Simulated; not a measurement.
# H3O3STa: one molecule under many settings, part 2 of 2

Gaussian basis; the settings change from run to run.

### 9 wB97/def2-TZVPD

This run has density fitting with def2-universal-jkfit.

File in.yaml:

```yaml
crystal:
  periodic: [false, false, false]
  atoms:
    - {symbol: O, position_ang: [-1.030226, 1.549338, 0.140726]}
    - {symbol: Ta, position_ang: [0.042829, -0.000847, -0.039500]}
    - {symbol: O, position_ang: [0.883948, -0.354571, 1.620183]}
    - {symbol: O, position_ang: [-1.074039, -1.465806, -0.479619]}
    - {symbol: S, position_ang: [1.533010, 0.295435, -1.585915]}
    - {symbol: H, position_ang: [-1.005503, 2.385571, -0.324986]}
    - {symbol: H, position_ang: [1.811149, -0.415845, 1.851164]}
    - {symbol: H, position_ang: [-1.069069, -2.050376, -1.237954]}
basis:
  gaussian: {orbitals: def2-TZVPD, fitting: {mean_field: def2-universal-jkfit}}
hamiltonian: {xc: {name: wB97}}
output: {forces: true}
```

Run with:

```console
$ dft run in.yaml --threads 4 --pin off --events-out ev --progress --plain --max-ram 10444MiB
```

What it wrote:

```text
Functional definition: wB97
  name "wB97"
  cite "Chai & Head-Gordon, J. Chem. Phys. 128, 084106 (2008) doi:10.1063/1.2834918"
  cite "Becke, J. Chem. Phys. 107, 8554 (1997) doi:10.1063/1.475007"
  parameter omega = 0.4/bohr
  parameter cx1 = 1.13116
  parameter cx2 = -2.74915
  parameter cx3 = 12.0900
  parameter cx4 = -5.71642
  parameter css1 = -2.55352
  parameter css2 = 11.8926
  parameter css3 = -26.9452
  parameter css4 = 17.0927
  parameter cos1 = 3.99051
  parameter cos2 = -17.0066
  parameter cos3 = 1.07292
  parameter cos4 = 8.88211
  # The coefficients of nought are those of the uniform gas.
  exchange = spin_sum(e_x_unif_sr(omega)*poly(b97_u_x, 1, cx1, cx2, cx3, cx4)) + exact_x_lr(omega)
  correlation = spin_sum(e_c_pw_same_spin*poly(b97_u_same, 1, css1, css2, css3, css4))
      + integral(e_c_pw_opposite_spin*poly(b97_u_opposite, 1, cos1, cos2, cos3, cos4))
640 factors; integrals over basis functions are off by at most 8.8e-1 eV
640 factors; integrals over basis functions are off by at most 9.6e-4 eV
mean field evaluation 1: about -18572.7581 eV, gradient 8.7e1 eV
mean field evaluation 2: about -18559.6440 eV, gradient 1.3e2 eV
mean field evaluation 4: about -18585.5274 eV, gradient 4.3e0 eV
mean field evaluation 8: about -18585.5616 eV, gradient 3.1e-1 eV
mean field evaluation 16: about -18585.5620 eV, gradient 2.1e-4 eV
mean field -18585.56204162 eV, -683.0068072830 hartree, gradient 2.3e-5 eV, S^2 0.000000; 0 other end points of the search recorded, 0 dependent functions left out
the calculation of the forces begins
reference -18585.56202269 eV, -683.0068065875 hartree; 28, 28 occupied and 208, 208 virtual orbitals, 640 factors
Total energy: -18585.56202269 eV, -683.0068065875 hartree
Atom 0 at    -1.030226     1.549338     0.140726 Å, force    -0.104177     0.073277     0.058338 eV/Å
Atom 1 at     0.042829    -0.000847    -0.039500 Å, force     0.467821     0.092600    -0.485288 eV/Å
Atom 2 at     0.883948    -0.354571     1.620183 Å, force    -0.001678    -0.028006     0.136145 eV/Å
Atom 3 at    -1.074039    -1.465806    -0.479619 Å, force    -0.105427    -0.086925     0.024534 eV/Å
Atom 4 at     1.533010     0.295435    -1.585915 Å, force    -0.243358    -0.048125     0.252435 eV/Å
Atom 5 at    -1.005503     2.385571    -0.324986 Å, force    -0.032403     0.073937    -0.008892 eV/Å
Atom 6 at     1.811149    -0.415845     1.851164 Å, force     0.054501    -0.012920     0.059374 eV/Å
Atom 7 at    -1.069069    -2.050376    -1.237954 Å, force    -0.035279    -0.063838    -0.036647 eV/Å
Dipole moment:    -0.129863    -0.025591     0.134709 e Å
```

Run time: 3.4 s. Hardware: 4 threads of AMD EPYC 9R45, shared host; peak memory 0.65 GiB.

Largest force 0.680 eV/Å, dipole 0.91 D.

### 10 r2SCANh/def2-mTZVP

This run has atoms shaken by 0.03 Å, finite nuclei.

File in.yaml:

```yaml
crystal:
  periodic: [false, false, false]
  atoms:
    - {symbol: O, position_ang: [-1.002964, 1.582722, 0.134013]}
    - {symbol: Ta, position_ang: [0.035900, 0.006554, -0.103933]}
    - {symbol: O, position_ang: [0.882708, -0.343623, 1.614281]}
    - {symbol: O, position_ang: [-1.080499, -1.453941, -0.531422]}
    - {symbol: S, position_ang: [1.555011, 0.284918, -1.591443]}
    - {symbol: H, position_ang: [-1.050043, 2.389389, -0.322152]}
    - {symbol: H, position_ang: [1.866099, -0.411408, 1.878673]}
    - {symbol: H, position_ang: [-1.029174, -2.032883, -1.203499]}
basis:
  gaussian: {orbitals: def2-mTZVP, nuclear_model: gaussian}
hamiltonian: {xc: {name: r2SCANh}}
output: {forces: true}
```

Launched as before.

What it wrote:

```text
Functional definition: r2SCANh
  name "r2SCANh"
  cite "Bursch, Neugebauer, Ehlert & Grimme, J. Chem. Phys. 156, 134105 (2022) doi:10.1063/5.0086040"
  cite "Furness, Kaplan, Ning, Perdew & Sun, J. Phys. Chem. Lett. 11, 8208 (2020) doi:10.1021/acs.jpclett.0c02405"
  cite "Furness, Kaplan, Ning, Perdew & Sun, J. Phys. Chem. Lett. 11, 9248 (2020) doi:10.1021/acs.jpclett.0c03077"
  parent r2scan
  parameter a = 0.1
  parameter k0 = 0.174
  parameter k1 = 0.065
  parameter a1 = 4.9479
  exchange = (1 - a)*r2scan_x(k0 = k0, k1 = k1, a1 = a1) + a*exact_x
  correlation = r2scan_c
1151 factors; their error is unknown
mean field evaluation 1: about -18565.5745 eV, gradient 9.9e1 eV
mean field evaluation 2: about -18485.1483 eV, gradient 2.3e2 eV
mean field evaluation 4: about -18579.1825 eV, gradient 2.8e1 eV
mean field evaluation 8: about -18581.3172 eV, gradient 1.7e-1 eV
mean field evaluation 16: about -18581.3366 eV, gradient 3.6e-4 eV
mean field -18581.33664842 eV, -682.8515269470 hartree, gradient 3.2e-5 eV, S^2 0.000000; 0 other end points of the search recorded, 0 dependent functions left out
the calculation of the forces begins
reference -18581.33665945 eV, -682.8515273523 hartree; 28, 28 occupied and 111, 111 virtual orbitals, 1151 factors
Total energy: -18581.33665945 eV, -682.8515273523 hartree
Atom 0 at    -1.002964     1.582722     0.134013 Å, force    -0.048183    -1.828022     0.921634 eV/Å
Atom 1 at     0.035900     0.006554    -0.103933 Å, force     0.335551     0.198770     2.166980 eV/Å
Atom 2 at     0.882708    -0.343623     1.614281 Å, force     1.773503    -0.068996    -0.127706 eV/Å
Atom 3 at    -1.080499    -1.453941    -0.531422 Å, force    -0.568778     2.931277     3.629632 eV/Å
Atom 4 at     1.555011     0.284918    -1.591443 Å, force     0.664378     0.125157    -0.859252 eV/Å
Atom 5 at    -1.050043     2.389389    -0.322152 Å, force     0.008371     1.690272    -1.030428 eV/Å
Atom 6 at     1.866099    -0.411408     1.878673 Å, force    -2.449798     0.211305    -0.892560 eV/Å
Atom 7 at    -1.029174    -2.032883    -1.203499 Å, force     0.284955    -3.259764    -3.808300 eV/Å
Dipole moment:    -0.102757    -0.020523     0.036832 e Å
```

Run time: 1.9 s. Hardware: 4 threads of AMD EPYC 9R45, shared host.

Largest force 5.021 eV/Å, dipole 0.53 D.

### 11 The runs in one table

| level | charge | multiplicity | geometry | functions | energy (eV) | time |
| --- | --- | --- | --- | --- | --- | --- |
| B2GP-PLYP/def2-SVP | 0 | 3 | relaxed | 107 | -18553.610 | 17 s |
| PBEsol/def2-SVP | 0 | 1 | shaken | 107 | -18524.246 | 0.6 s |
| PBE0-DH/def2-SVP | 0 | 1 | relaxed | 107 | -18561.273 | 1.1 s |
| r2SCANh/def2-TZVP | 1 | 2 | relaxed | 188 | -18573.409 | 81 s |
| SPW92/def2-mTZVPP | 0 | 1 | relaxed | 150 | -18502.165 | 0.7 s |
| PBE-QIDH/def2-mTZVPP | 0 | 1 | relaxed, point charge | 150 | -18569.388 | 3.8 s |
| wB97M-V/def2-mTZVPP | 0 | 1 | scaled | 150 | -18570.289 | 4 s |
| wB97/def2-TZVPD | 0 | 1 | relaxed | 236 | -18585.562 | 3.4 s |
| r2SCANh/def2-mTZVP | 0 | 1 | shaken | 139 | -18581.337 | 1.9 s |

### 12 What came out

The summary covers parts 1 to 2.

| quantity | value |
| --- | --- |
| runs | 9 |
| quickest | PBEsol/def2-SVP, 0.6 s |
| slowest | r2SCANh/def2-TZVP, 81 s |
| spread of total energies, same state and geometry | 83.4 eV |

What this shows: r2SCANh/def2-TZVP took 134 times as long as PBEsol/def2-SVP. The jobs differ in tasks and options as well as level. The totals spread over 83 eV; they can't be compared across methods or bases. At the PBE0-D4/def2-TZVP geometry and in the same state, runs without warnings or point charges leave forces up to 0.68 eV/Å (wB97/def2-TZVPD), against 6.9 eV/Å where the atoms were moved.
